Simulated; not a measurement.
# C₆H₁₀O₂: one molecule under many settings

How do the results and run time of C₆H₁₀O₂ respond when the settings are drawn wide?

Method: the settings change from run to run; program: unnamed code, Gaussian basis.

**1. The geometry**

The geometry comes from an earlier relaxation with PBE0-D4 in a triple-zeta def2 set; it is a stationary point, not always the lowest conformer.

SMILES `C/C=C/C(=O)OCC`, 18 atoms, charge 0, spin multiplicity 1.

Atoms are counted from 1 here; the program's logs count them from 0.

Bond lengths: C1–C2 1.484 Å, C1–H9 1.091 Å, C1–H10 1.095 Å, C1–H11 1.095 Å, C2–C3 1.330 Å, C2–H12 1.087 Å, C3–C4 1.471 Å, C3–H13 1.085 Å, C4–O5 1.206 Å, C4–O6 1.342 Å, O6–C7 1.431 Å, C7–C8 1.509 Å, C7–H14 1.091 Å, C7–H15 1.091 Å, C8–H16 1.092 Å, C8–H17 1.091 Å, C8–H18 1.093 Å. Angles: C2–C1–H9 111.9°, C2–C1–H10 110.6°, C2–C1–H11 110.6°, H9–C1–H10 108.6°, H9–C1–H11 108.6°, H10–C1–H11 106.3°, C1–C2–C3 124.7°, C1–C2–H12 117.1°, C3–C2–H12 118.2°, C2–C3–C4 124.6°, C2–C3–H13 121.6°, C4–C3–H13 113.8°, C3–C4–O5 123.1°, C3–C4–O6 113.3°, O5–C4–O6 123.6°, C4–O6–C7 116.3°, O6–C7–C8 111.5°, O6–C7–H14 108.9° and more.

Geometry (Å):

```xyz
18

C    -2.97026    1.70913    0.31782
C    -1.69970    0.94215    0.34217
C    -0.52723    1.40476   -0.08370
C     0.73047    0.64192   -0.06140
O     1.77701    1.08333   -0.46816
O     0.59527   -0.58755    0.45922
C     1.77710   -1.39370    0.49454
C     2.00104   -2.10474   -0.81786
H    -2.83464    2.70944   -0.09547
H    -3.38327    1.80164    1.32740
H    -3.72524    1.18503   -0.27689
H    -1.73940   -0.06918    0.73789
H    -0.42499    2.40525   -0.49031
H     2.62974   -0.76163    0.74819
H     1.60196   -2.10229    1.30523
H     1.13262   -2.71053   -1.08458
H     2.19199   -1.38749   -1.61688
H     2.86754   -2.76550   -0.73721
```

**2. B3LYP5/def2-TZVPD**

in.yaml

```yaml
crystal:
  periodic: [false, false, false]
  atoms:
    - {symbol: C, position_ang: [-2.970265, 1.709132, 0.317816]}
    - {symbol: C, position_ang: [-1.699701, 0.942148, 0.342168]}
    - {symbol: C, position_ang: [-0.527230, 1.404756, -0.083695]}
    - {symbol: C, position_ang: [0.730469, 0.641915, -0.061400]}
    - {symbol: O, position_ang: [1.777012, 1.083327, -0.468160]}
    - {symbol: O, position_ang: [0.595273, -0.587549, 0.459219]}
    - {symbol: C, position_ang: [1.777104, -1.393701, 0.494538]}
    - {symbol: C, position_ang: [2.001044, -2.104744, -0.817863]}
    - {symbol: H, position_ang: [-2.834644, 2.709438, -0.095470]}
    - {symbol: H, position_ang: [-3.383275, 1.801639, 1.327405]}
    - {symbol: H, position_ang: [-3.725244, 1.185027, -0.276892]}
    - {symbol: H, position_ang: [-1.739401, -0.069177, 0.737895]}
    - {symbol: H, position_ang: [-0.424985, 2.405246, -0.490311]}
    - {symbol: H, position_ang: [2.629742, -0.761630, 0.748187]}
    - {symbol: H, position_ang: [1.601963, -2.102295, 1.305229]}
    - {symbol: H, position_ang: [1.132625, -2.710526, -1.084576]}
    - {symbol: H, position_ang: [2.191986, -1.387495, -1.616876]}
    - {symbol: H, position_ang: [2.867539, -2.765500, -0.737207]}
basis:
  gaussian: {orbitals: def2-TZVPD}
hamiltonian: {xc: {name: B3LYP5}}
output: {forces: true}
```

Run with:

```bash
$ dft run in.yaml --threads 2 --pin off --events-out ev --progress --plain --max-ram 32768MiB --backend cuda --devices 0, --max-vram 18GiB
```

What it wrote, cut to the lines that bear on the results:

```text
Functional definition: B3LYP5
  name "B3LYP5"
  cite "Stephens, Devlin, Chabalowski & Frisch, J. Phys. Chem. 98, 11623 (1994) doi:10.1021/j100096a001"
  cite "Becke, Phys. Rev. A 38, 3098 (1988) doi:10.1103/PhysRevA.38.3098"
  cite "Lee, Yang & Parr, Phys. Rev. B 37, 785 (1988) doi:10.1103/PhysRevB.37.785"
  cite "Vosko, Wilk & Nusair, Can. J. Phys. 58, 1200 (1980) doi:10.1139/p80-159"
[...]
1922 factors; their error is unknown
[...]
mean field -10477.41161880 eV, -385.0377751464 hartree, gradient 9.8e-6 eV, S^2 0.000000; 0 other end points of the search recorded, 0 dependent functions left out
[...]
reference -10477.41199847 eV, -385.0377890987 hartree; 31, 31 occupied and 361, 361 virtual orbitals, 1922 factors
Total energy: -10477.41199847 eV, -385.0377890987 hartree
Atom 0 at    -2.970265     1.709132     0.317816 Å, force    -0.178073     0.085851     0.004873 eV/Å
Atom 1 at    -1.699701     0.942148     0.342168 Å, force     0.024706    -0.138280     0.049672 eV/Å
Atom 2 at    -0.527230     1.404756    -0.083695 Å, force     0.005032     0.135306    -0.053260 eV/Å
Atom 3 at     0.730469     0.641915    -0.061400 Å, force    -0.272718     0.216394    -0.012840 eV/Å
Atom 4 at     1.777012     1.083327    -0.468160 Å, force     0.357911     0.174585    -0.141964 eV/Å
Atom 5 at     0.595273    -0.587549     0.459219 Å, force    -0.204269    -0.122887     0.119169 eV/Å
Atom 6 at     1.777104    -1.393701     0.494538 Å, force     0.289328    -0.196661     0.243933 eV/Å
Atom 7 at     2.001044    -2.104744    -0.817863 Å, force     0.051896    -0.113630    -0.187000 eV/Å
Atom 8 at    -2.834644     2.709438    -0.095470 Å, force    -0.020735    -0.006020     0.006903 eV/Å
Atom 9 at    -3.383275     1.801639     1.327405 Å, force    -0.013211     0.009415    -0.007302 eV/Å
Atom 10 at    -3.725244     1.185027    -0.276892 Å, force    -0.010931     0.013855     0.003169 eV/Å
Atom 11 at    -1.739401    -0.069177     0.737895 Å, force    -0.023727     0.047929    -0.012742 eV/Å
Atom 12 at    -0.424985     2.405246    -0.490311 Å, force    -0.007251    -0.027991     0.012263 eV/Å
Atom 13 at     2.629742    -0.761630     0.748187 Å, force    -0.023276    -0.044774     0.009138 eV/Å
Atom 14 at     1.601963    -2.102295     1.305229 Å, force     0.013686     0.010373    -0.014161 eV/Å
Atom 15 at     1.132625    -2.710526    -1.084576 Å, force     0.013156    -0.005662    -0.007650 eV/Å
Atom 16 at     2.191986    -1.387495    -1.616876 Å, force     0.001254    -0.034865    -0.002126 eV/Å
Atom 17 at     2.867539    -2.765500    -0.737207 Å, force    -0.002779    -0.002935    -0.010075 eV/Å
Dipole moment:    -0.472544    -0.266579     0.171663 e Å
```

Wall time 8 s (1 × H100 (card shared with other runs) with 2 threads of AMD EPYC 7R13, shared host); peak host memory 0.93 GiB.

Largest force 0.426 eV/Å, dipole 2.73 D.

**3. PBE/def2-mTZVPP**

Options: multiplicity 3, a point charge of 1.00 e beside it, D4 dispersion.

in.yaml: that of step 2 with these lines changed.

```diff
@@ -22,4 +22,5 @@
 basis:
-  gaussian: {orbitals: def2-TZVPD}
-hamiltonian: {xc: {name: B3LYP5}}
+  gaussian: {orbitals: def2-mTZVPP, point_charges: [{charge: 1.00, position_ang: [6.370, 0.512, -0.996]}]}
+magnetization: {spin_polarized: true, initial_magnetization: 2}
+hamiltonian: {xc: {name: PBE}, dispersion: d4}
 output: {forces: true}
```

Run with:

```bash
$ dft run in.yaml --threads 2 --pin off --events-out ev --progress --plain --max-ram 32768MiB --backend cpu
```

What it wrote, cut to the lines that bear on the results:

```text
Functional definition: PBE
  name "PBE"
  cite "Perdew, Burke & Ernzerhof, Phys. Rev. Lett. 77, 3865 (1996) doi:10.1103/PhysRevLett.77.3865"
  parent pbe
[...]
1986 factors; their error is unknown
[...]
mean field -10466.29946359 eV, -384.6294109743 hartree, gradient 6.0e-6 eV, S^2 2.005137; 4 other end points of the search recorded, 0 dependent functions left out
[...]
reference -10466.29951038 eV, -384.6294126939 hartree; 32, 30 occupied and 180, 182 virtual orbitals, 1986 factors
Total energy: -10466.66736392 eV, -384.6429310620 hartree
Atom 0 at    -2.970265     1.709132     0.317816 Å, force     0.838804    -0.146295    -0.066841 eV/Å
Atom 1 at    -1.699701     0.942148     0.342168 Å, force    -7.237839    -2.671166     2.504996 eV/Å
Atom 2 at    -0.527230     1.404756    -0.083695 Å, force     7.708238     1.573631    -2.264964 eV/Å
[...]
Atom 8 at    -2.834644     2.709438    -0.095470 Å, force    -0.025323     0.290352    -0.106579 eV/Å
Atom 9 at    -3.383275     1.801639     1.327405 Å, force    -0.319883     0.050843     0.342736 eV/Å
Atom 10 at    -3.725244     1.185027    -0.276892 Å, force    -0.410197    -0.154488    -0.155590 eV/Å
Atom 11 at    -1.739401    -0.069177     0.737895 Å, force    -0.096920    -0.178168     0.074173 eV/Å
Atom 12 at    -0.424985     2.405246    -0.490311 Å, force     0.121167     0.266125    -0.127976 eV/Å
Atom 13 at     2.629742    -0.761630     0.748187 Å, force     0.255562     0.225826     0.125837 eV/Å
Atom 14 at     1.601963    -2.102295     1.305229 Å, force    -0.027626    -0.195049     0.202390 eV/Å
Atom 15 at     1.132625    -2.710526    -1.084576 Å, force    -0.161966    -0.134262    -0.084005 eV/Å
Atom 16 at     2.191986    -1.387495    -1.616876 Å, force    -0.023917     0.194125    -0.247371 eV/Å
Atom 17 at     2.867539    -2.765500    -0.737207 Å, force     0.204196    -0.251623     0.023079 eV/Å
Dipole moment:    -0.914014    -0.177001     0.207779 e Å
```

It took 10 s on 2 threads of AMD EPYC 7R13, shared host; peak memory 0.77 GiB.

Largest force 8.187 eV/Å, dipole 4.58 D, ⟨S²⟩ 2.005.

**4. PBEsol/def2-TZVP**

Set apart from the defaults: D4 dispersion, relativity set to none, high accuracy.

in.yaml: that of step 3 with these lines changed.

```diff
@@ -22,5 +22,4 @@
 basis:
-  gaussian: {orbitals: def2-mTZVPP, point_charges: [{charge: 1.00, position_ang: [6.370, 0.512, -0.996]}]}
-magnetization: {spin_polarized: true, initial_magnetization: 2}
-hamiltonian: {xc: {name: PBE}, dispersion: d4}
-output: {forces: true}
+  gaussian: {orbitals: def2-TZVP}
+hamiltonian: {xc: {name: PBEsol}, dispersion: d4, pseudopotentials: {relativity: none}}
+accuracy: high
```

Run with:

```bash
$ dft run in.yaml --threads 2 --pin off --events-out ev --progress --plain --max-ram 32768MiB --backend cuda --devices 0, --max-vram 18GiB
```

What it wrote:

```text
Functional definition: PBEsol
  name "PBEsol"
  cite "Perdew et al., Phys. Rev. Lett. 100, 136406 (2008) doi:10.1103/PhysRevLett.100.136406"
  cite "Perdew, Burke & Ernzerhof, Phys. Rev. Lett. 77, 3865 (1996) doi:10.1103/PhysRevLett.77.3865"
  parent pbesol
  exchange = pbesol_x
  correlation = pbesol_c
5852 factors; integrals over basis functions are off by at most 1.6e-7 eV
mean field evaluation 1: about -10408.6107 eV, gradient 9.7e1 eV
mean field evaluation 2: about -10384.5514 eV, gradient 1.4e2 eV
mean field evaluation 4: about -10428.4997 eV, gradient 1.9e1 eV
mean field evaluation 8: about -10429.1833 eV, gradient 7.7e-1 eV
mean field evaluation 16: about -10429.1724 eV, gradient 5.1e-4 eV
mean field -10429.17243186 eV, -383.2650177240 hartree, gradient 9.4e-8 eV, S^2 0.000000; 0 other end points of the search recorded, 0 dependent functions left out
reference -10429.17243675 eV, -383.2650179036 hartree; 31, 31 occupied and 277, 277 virtual orbitals, 5852 factors
Total energy: -10429.30201282 eV, -383.2697797362 hartree
```

It took 12 s on 1 × H100 (card shared with other runs) with 2 threads of AMD EPYC 7R13, shared host; peak host memory 1.4 GiB.

**5. SPW92/cc-pVTZ**

This run has atoms shaken by 0.08 Å, a grid of angular degree 47, the search for lower states set to off.

in.yaml

```yaml
crystal:
  periodic: [false, false, false]
  atoms:
    - {symbol: C, position_ang: [-2.994611, 1.639060, 0.196076]}
    - {symbol: C, position_ang: [-1.741866, 0.928699, 0.499964]}
    - {symbol: C, position_ang: [-0.540068, 1.520612, -0.141384]}
    - {symbol: C, position_ang: [0.708892, 0.677935, -0.020870]}
    - {symbol: O, position_ang: [1.624383, 1.042503, -0.466479]}
    - {symbol: O, position_ang: [0.648880, -0.652557, 0.488093]}
    - {symbol: C, position_ang: [1.724533, -1.460854, 0.594848]}
    - {symbol: C, position_ang: [1.952807, -1.983847, -0.835781]}
    - {symbol: H, position_ang: [-2.798650, 2.829405, -0.053767]}
    - {symbol: H, position_ang: [-3.272322, 1.764663, 1.384035]}
    - {symbol: H, position_ang: [-3.685567, 1.139802, -0.189303]}
    - {symbol: H, position_ang: [-1.852706, -0.047891, 0.695716]}
    - {symbol: H, position_ang: [-0.358482, 2.253666, -0.427261]}
    - {symbol: H, position_ang: [2.578200, -0.870789, 0.715052]}
    - {symbol: H, position_ang: [1.486248, -2.067554, 1.293081]}
    - {symbol: H, position_ang: [1.191451, -2.661883, -1.157556]}
    - {symbol: H, position_ang: [2.281705, -1.284401, -1.696198]}
    - {symbol: H, position_ang: [2.860627, -2.680248, -0.711113]}
basis:
  gaussian: {orbitals: cc-pVTZ, final_grid: {core_spheres: 20, valence_spheres: 16, degree: 47}}
hamiltonian: {xc: {name: SPW92}}
scf: {lower_state_search: off}
```

The command is unchanged.

What it wrote, cut to the lines that bear on the results:

```text
Functional definition: SPW92
  name "SPW92"
  cite "Dirac, Proc. Camb. Phil. Soc. 26, 376 (1930) doi:10.1017/S0305004100016108"
  cite "Slater, Phys. Rev. 81, 385 (1951) doi:10.1103/PhysRev.81.385"
  cite "Perdew & Wang, Phys. Rev. B 45, 13244 (1992) doi:10.1103/PhysRevB.45.13244"
[...]
1918 factors; their error is unknown
[...]
mean field -10387.06817122 eV, -381.7177146848 hartree, gradient 4.2e-6 eV, S^2 0.000000; 0 other end points of the search recorded, 0 dependent functions left out
reference -10387.06821797 eV, -381.7177164027 hartree; 31, 31 occupied and 349, 349 virtual orbitals, 1918 factors
Total energy: -10387.06821797 eV, -381.7177164027 hartree
Checks for a lower state left out: stability, starts, cluster_reference, orbital_swaps, neighbouring_geometries, increment
```

It took 5.5 s on 1 × H100 (card shared with other runs) with 2 threads of AMD EPYC 7R13, shared host; peak host memory 0.86 GiB.

(Part 1 of 2 ends here.)
